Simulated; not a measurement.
## TeAs: the effect of functional

Crystal: TeAs.

```
Te As
1.0
     0.00000    2.92756    2.92756
     2.92756    0.00000    2.92756
     2.92756    2.92756    0.00000
Te As
1 1
Direct
  0.50000 0.50000 0.50000
  0.00000 0.00000 0.00000
```

The cell comes from a database or a generator and needn't be the stable form of this composition.

The cell isn't the ideal one: volume scaled by 0.96.

Alike in all runs:

```yaml
Program: an electronic-structure code
Task: single point
Potentials_or_basis: built-in PAW
k_mesh: 8 × 8 × 8
Occupations: fermi-dirac, width 0.05 eV
Spin: no spin polarisation
```

```tsv
functional	cutoff	pressure (GPa)
LDA	420 eV (not typed: the program's choice for these potentials)	?
PBEsol	420 eV (not typed: the program's choice for these potentials)	-0.1
r2SCAN	500 eV (not typed: the program's choice for these potentials)	1.8
```

Problem. What does the run with functional LDA give?

Solution. Pressure -1.4 GPa.

Caveats: the PAW data sets come from PBE, with cores solved anew for the run's functional, which leaves a small shift of forces and pressure.

Wall times with 2 atoms in the input: LDA single point, 1.4 s; PBEsol single point, 1.6 s; r2SCAN single point, 3.3 s. They ran on 2 threads of AMD EPYC 7R43 (Zen 3). The times give a sense of scale, and aren't a controlled comparison. The hosts were shared with other jobs. The program was a development build.
